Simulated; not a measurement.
# Al₂H₄Se: a spread of methods and bases, part 2 of 2

Gaussian basis; the settings change from run to run. Earlier steps stand in the parts before.

### 7 PBEsol/6-31G*

Options: a grid of angular degree 47, a point charge of 0.50 e beside it, D4 dispersion, high accuracy, the search for lower states set to off.

in.yaml reads:

```yaml
crystal:
  periodic: [false, false, false]
  atoms:
    - {symbol: Al, position_ang: [-1.578054, 0.539633, -0.900264]}
    - {symbol: Al, position_ang: [0.683428, 0.231585, 0.310276]}
    - {symbol: Se, position_ang: [1.280704, -1.943041, 0.899269]}
    - {symbol: H, position_ang: [-1.688000, 0.476069, -2.487903]}
    - {symbol: H, position_ang: [-2.924342, 0.803040, -0.090881]}
    - {symbol: H, position_ang: [1.736975, 1.353112, 0.713599]}
    - {symbol: H, position_ang: [2.550590, -1.528300, 1.510404]}
basis:
  gaussian: {orbitals: "6-31G*", final_grid: {core_spheres: 20, valence_spheres: 16, degree: 47}, point_charges: [{charge: 0.50, position_ang: [6.239, -0.635, -0.571]}]}
hamiltonian: {xc: {name: PBEsol}, dispersion: d4}
accuracy: high
scf: {lower_state_search: off}
output: {forces: true}
```

Command:

```console
dft run in.yaml --threads 2 --pin off --events-out ev --progress --plain --max-ram 4352MiB
```

What it wrote:

```text
Functional definition: PBEsol
  name "PBEsol"
  cite "Perdew et al., Phys. Rev. Lett. 100, 136406 (2008) doi:10.1103/PhysRevLett.100.136406"
  cite "Perdew, Burke & Ernzerhof, Phys. Rev. Lett. 77, 3865 (1996) doi:10.1103/PhysRevLett.77.3865"
  parent pbesol
  exchange = pbesol_x
  correlation = pbesol_c
these checks for a lower state are left out or cut short: stability, starts, cluster_reference, orbital_swaps, neighbouring_geometries, increment
1562 factors; integrals over basis functions are off by at most 4.9e-9 eV
mean field evaluation 1: about -78510.4821 eV, gradient 1.8e1 eV
mean field evaluation 2: about -78510.5943 eV, gradient 1.7e1 eV
mean field evaluation 4: about -78511.7198 eV, gradient 9.2e-1 eV
mean field evaluation 8: about -78511.7192 eV, gradient 1.5e-2 eV
mean field evaluation 16: about -78511.7192 eV, gradient 2.6e-6 eV
mean field -78511.71922345 eV, -2885.2524643070 hartree, gradient 3.1e-8 eV, S^2 0.000000; 0 other end points of the search recorded, 0 dependent functions left out
the calculation of the forces begins
reference -78511.71922798 eV, -2885.2524644737 hartree; 32, 32 occupied and 49, 49 virtual orbitals, 1562 factors
Total energy: -78511.76685675 eV, -2885.2542147988 hartree
Atom 0 at    -1.578054     0.539633    -0.900264 Å, force     0.149782    -0.020640     0.102133 eV/Å
Atom 1 at     0.683428     0.231585     0.310276 Å, force    -0.374788    -0.042251    -0.128332 eV/Å
Atom 2 at     1.280704    -1.943041     0.899269 Å, force    -0.270859    -0.257639    -0.189448 eV/Å
Atom 3 at    -1.688000     0.476069    -2.487903 Å, force     0.016904    -0.012739    -0.249809 eV/Å
Atom 4 at    -2.924342     0.803040    -0.090881 Å, force    -0.178743     0.038380     0.141156 eV/Å
Atom 5 at     1.736975     1.353112     0.713599 Å, force     0.284424     0.162235     0.081811 eV/Å
Atom 6 at     2.550590    -1.528300     1.510404 Å, force     0.378088     0.134888     0.248377 eV/Å
Dipole moment:    -0.103397     0.202069    -0.003768 e Å
Checks for a lower state left out: stability, starts, cluster_reference, orbital_swaps, neighbouring_geometries, increment
```

It took 3.8 s on 2 threads of Arm Neoverse V1, shared host; peak memory 0.37 GiB.

Largest force 0.472 eV/Å, dipole 1.09 D.

### 8 r2SCAN50/aug-pcseg-2

This run has charge +1, multiplicity 2, restricted open-shell orbitals, atoms shaken by 0.03 Å, D4 dispersion.

in.yaml reads:

```yaml
crystal:
  periodic: [false, false, false]
  atoms:
    - {symbol: Al, position_ang: [-1.562259, 0.517711, -0.883394]}
    - {symbol: Al, position_ang: [0.667569, 0.178545, 0.317078]}
    - {symbol: Se, position_ang: [1.287046, -1.943577, 0.917462]}
    - {symbol: H, position_ang: [-1.745936, 0.440055, -2.477986]}
    - {symbol: H, position_ang: [-2.923210, 0.787275, -0.096113]}
    - {symbol: H, position_ang: [1.807875, 1.337949, 0.672402]}
    - {symbol: H, position_ang: [2.531843, -1.507550, 1.524759]}
basis:
  gaussian: {orbitals: aug-pcseg-2}
total_charge: 1
magnetization: {spin_polarized: false, initial_magnetization: 1}
hamiltonian: {xc: {name: r2SCAN50}, dispersion: d4}
output: {forces: true}
```

Same command.

What it wrote:

```text
Functional definition: r2SCAN50
  name "r2SCAN50"
  cite "Bursch, Neugebauer, Ehlert & Grimme, J. Chem. Phys. 156, 134105 (2022) doi:10.1063/5.0086040"
  cite "Furness, Kaplan, Ning, Perdew & Sun, J. Phys. Chem. Lett. 11, 8208 (2020) doi:10.1021/acs.jpclett.0c02405"
  cite "Furness, Kaplan, Ning, Perdew & Sun, J. Phys. Chem. Lett. 11, 9248 (2020) doi:10.1021/acs.jpclett.0c03077"
  parent r2scan
  parameter a = 0.5
  parameter k0 = 0.174
  parameter k1 = 0.065
  parameter a1 = 4.9479
  exchange = (1 - a)*r2scan_x(k0 = k0, k1 = k1, a1 = a1) + a*exact_x
  correlation = r2scan_c
1443 factors; their error is unknown
mean field evaluation 1: about -78595.4383 eV, gradient 2.3e1 eV
mean field evaluation 2: about -78591.8721 eV, gradient 3.7e1 eV
mean field evaluation 4: about -78597.2240 eV, gradient 3.4e0 eV
mean field evaluation 8: about -78598.1965 eV, gradient 6.1e-1 eV
mean field evaluation 16: about -78598.1968 eV, gradient 4.5e-4 eV
mean field evaluation 32: about -78597.4546 eV, gradient 9.7e0 eV
mean field -78598.19679800 eV, -2888.4304565552 hartree, gradient 1.6e-5 eV, S^2 0.750000; 5 other end points of the search recorded, 0 dependent functions left out
the calculation of the forces begins
reference -78598.19681383 eV, -2888.4304571369 hartree; 32, 31 occupied and 219, 220 virtual orbitals, 1443 factors
Total energy: -78598.23508124 eV, -2888.4318634382 hartree
Atom 0 at    -1.562259     0.517711    -0.883394 Å, force    -2.844514     0.370684    -1.633730 eV/Å
Atom 1 at     0.667569     0.178545     0.317078 Å, force     3.293605     0.028916     1.578091 eV/Å
Atom 2 at     1.287046    -1.943577     0.917462 Å, force    -0.860215    -0.340469    -0.384530 eV/Å
Atom 3 at    -1.745936     0.440055    -2.477986 Å, force     0.845315    -0.099615     0.510308 eV/Å
Atom 4 at    -2.923210     0.787275    -0.096113 Å, force     0.766154    -0.086557     0.473227 eV/Å
Atom 5 at     1.807875     1.337949     0.672402 Å, force    -1.265741    -0.303601    -0.535094 eV/Å
Atom 6 at     2.531843    -1.507550     1.524759 Å, force     0.065395     0.430642    -0.008272 eV/Å
Dipole moment:    -0.672092     1.061040    -0.477267 e Å
```

It took 62 s on 2 threads of Arm Neoverse V1, shared host; peak memory 1.1 GiB.

Largest force 3.652 eV/Å.

### 9 B2GP-PLYP/def2-SVP

Set apart from the defaults: unrestricted orbitals.

in.yaml reads:

```yaml
crystal:
  periodic: [false, false, false]
  atoms:
    - {symbol: Al, position_ang: [-1.578054, 0.539633, -0.900264]}
    - {symbol: Al, position_ang: [0.683428, 0.231585, 0.310276]}
    - {symbol: Se, position_ang: [1.280704, -1.943041, 0.899269]}
    - {symbol: H, position_ang: [-1.688000, 0.476069, -2.487903]}
    - {symbol: H, position_ang: [-2.924342, 0.803040, -0.090881]}
    - {symbol: H, position_ang: [1.736975, 1.353112, 0.713599]}
    - {symbol: H, position_ang: [2.550590, -1.528300, 1.510404]}
basis:
  gaussian: {orbitals: def2-SVP}
magnetization: {spin_polarized: true, initial_magnetization: 0}
hamiltonian: {xc: {name: B2GP-PLYP}}
output: {forces: true}
```

Same command.

What it wrote:

```text
Functional definition: B2GP-PLYP
  name "B2GP-PLYP"
  cite "Karton, Tarnopolsky, Lamère, Schatz & Martin, J. Phys. Chem. A 112, 12868 (2008) doi:10.1021/jp801805p"
  cite "Becke, Phys. Rev. A 38, 3098 (1988) doi:10.1103/PhysRevA.38.3098"
  cite "Lee, Yang & Parr, Phys. Rev. B 37, 785 (1988) doi:10.1103/PhysRevB.37.785"
  parameter a = 0.65
  parameter c = 0.36
  exchange = (1 - a)*b88_x + a*exact_x
  correlation = (1 - c)*lyp_c + c*(mp2_os + mp2_ss)
833 factors; integrals over basis functions are off by at most 1.2e-3 eV
mean field evaluation 1: about -78568.3790 eV, gradient 8.3e0 eV
mean field evaluation 2: about -78568.3863 eV, gradient 8.3e0 eV
mean field evaluation 4: about -78569.0609 eV, gradient 1.5e0 eV
mean field evaluation 8: about -78569.0704 eV, gradient 4.4e-2 eV
mean field evaluation 16: about -78569.0704 eV, gradient 3.0e-5 eV
mean field -78569.07042721 eV, -2887.3600821713 hartree, gradient 1.5e-6 eV, S^2 0.000000; 0 other end points of the search recorded, 0 dependent functions left out
19 core orbitals not correlated: weight in the atoms' cores, before any rotation towards them, 1.000 or more for the frozen orbitals, at most 0.000 for the correlated occupied ones
reference -78569.07055672 eV, -2887.3600869308 hartree; 13, 13 occupied and 56, 56 virtual orbitals, 833 factors
second order -11.35977293 eV of doubles, -0.00000000 eV of singles
the calculation of the forces begins
Total energy: -78573.16007498 eV, -2887.5103739548 hartree
Atom 0 at    -1.578054     0.539633    -0.900264 Å, force    -0.078668     0.033400    -0.044735 eV/Å
Atom 1 at     0.683428     0.231585     0.310276 Å, force     0.032810     0.059614     0.010000 eV/Å
Atom 2 at     1.280704    -1.943041     0.899269 Å, force     0.125605     0.048895     0.060397 eV/Å
Atom 3 at    -1.688000     0.476069    -2.487903 Å, force     0.002235     0.002479     0.099608 eV/Å
Atom 4 at    -2.924342     0.803040    -0.090881 Å, force     0.081862    -0.018696    -0.054760 eV/Å
Atom 5 at     1.736975     1.353112     0.713599 Å, force    -0.070481    -0.067173    -0.027909 eV/Å
Atom 6 at     2.550590    -1.528300     1.510404 Å, force    -0.093363    -0.058518    -0.042601 eV/Å
Dipole moment:     0.055824     0.184936     0.005029 e Å
```

Wall time 9 s (2 threads of Arm Neoverse V1, shared host); peak memory 0.37 GiB.

Largest force 0.148 eV/Å, dipole 0.93 D, ⟨S²⟩ 0.000.

### 10 PBE0-DH/pcseg-2

Set apart from the defaults: density fitting with def2-universal-jkfit, finite nuclei, a point charge of 2.00 e beside it.

in.yaml, as its differences from that of step 9:

```diff
@@ -11,5 +11,3 @@
 basis:
-  gaussian: {orbitals: def2-SVP}
-magnetization: {spin_polarized: true, initial_magnetization: 0}
-hamiltonian: {xc: {name: B2GP-PLYP}}
-output: {forces: true}
+  gaussian: {orbitals: pcseg-2, fitting: {mean_field: def2-universal-jkfit}, nuclear_model: gaussian, point_charges: [{charge: 2.00, position_ang: [6.401, -0.121, -0.347]}]}
+hamiltonian: {xc: {name: PBE0-DH}}
```

Same command.

What it wrote:

```text
Functional definition: PBE0-DH
  name "PBE0-DH"
  cite "Brémond & Adamo, J. Chem. Phys. 135, 024106 (2011) doi:10.1063/1.3604569"
  cite "Perdew, Burke & Ernzerhof, Phys. Rev. Lett. 77, 3865 (1996) doi:10.1103/PhysRevLett.77.3865"
  parameter a = 1/2
  parameter c = 1/8
  exchange = (1 - a)*pbe_x + a*exact_x
  correlation = (1 - c)*pbe_c + c*(mp2_os + mp2_ss)
594 factors; integrals over basis functions are off by at most 1.3e0 eV
mean field evaluation 1: about -78589.9532 eV, gradient 1.3e1 eV
mean field evaluation 2: about -78589.9533 eV, gradient 1.3e1 eV
mean field evaluation 4: about -78590.6231 eV, gradient 1.9e0 eV
mean field evaluation 8: about -78590.6312 eV, gradient 2.8e-2 eV
mean field evaluation 16: about -78590.6312 eV, gradient 2.1e-6 eV
mean field -78590.63115427 eV, -2888.1524242765 hartree, gradient 2.1e-6 eV, S^2 0.000000; 0 other end points of the search recorded, 0 dependent functions left out
19 core orbitals not correlated: weight in the atoms' cores, before any rotation towards them, 1.000 or more for the frozen orbitals, at most 0.000 for the correlated occupied ones
reference -78590.63118437 eV, -2888.1524253825 hartree; 13, 13 occupied and 135, 135 virtual orbitals, 594 factors
second order -12.45806344 eV of doubles, -0.00000000 eV of singles
Total energy: -78592.18844230 eV, -2888.2096535559 hartree
```

Run time: 4 s. Hardware: 2 threads of Arm Neoverse V1, shared host; peak memory 0.37 GiB.

### 11 The runs in one table

| level | charge | multiplicity | geometry | functions | energy (eV) | time |
| --- | --- | --- | --- | --- | --- | --- |
| HSE06/x2c-TZVPPall | 0 | 1 | scaled | 188 | -79389.613 | 10 s |
| RPBE/6-31G | 0 | 1 | relaxed | 63 | -78592.404 | 1.4 s |
| wB97X-V/def2-SVP | 1 | 2 | relaxed | 88 | -78579.236 | 18 s |
| wB97X-V/x2c-TZVPPall | 0 | 1 | relaxed | 188 | -79396.568 | 11 s |
| wB97M-V/def2-SVP | 0 | 3 | relaxed, point charge | 88 | -78588.509 | 25 s |
| PBEsol/6-31G* | 0 | 1 | relaxed, point charge | 81 | -78511.767 | 3.8 s |
| r2SCAN50/aug-pcseg-2 | 1 | 2 | shaken | 251 | -78598.235 | 62 s |
| B2GP-PLYP/def2-SVP | 0 | 1 | relaxed | 88 | -78573.160 | 9 s |
| PBE0-DH/pcseg-2 | 0 | 1 | relaxed, point charge | 167 | -78592.188 | 4 s |

### 12 Outcome

This closing draws on all 2 parts.

| quantity | value |
| --- | --- |
| runs | 9 |
| quickest | RPBE/6-31G, 1.4 s |
| slowest | r2SCAN50/aug-pcseg-2, 62 s |
| spread of total energies, same state and geometry | 823.4 eV |
| dipole, same state and geometry | 0.93 to 1.18 D |

In words: Run time spans a factor of 42, from RPBE/6-31G to r2SCAN50/aug-pcseg-2. The jobs differ in tasks and options as well as level. The totals spread over 823 eV; they can't be compared across methods or bases. Some of these runs are scalar-relativistic and others not, which shifts the totals of all-electron atoms past neon by eV; core potentials, where a basis has them, take the core out of the total altogether. At the PBE0-D4/def2-TZVP geometry and in the same state, runs without warnings or point charges leave forces up to 1.02 eV/Å (RPBE/6-31G), against 1.6 eV/Å where the atoms were moved.
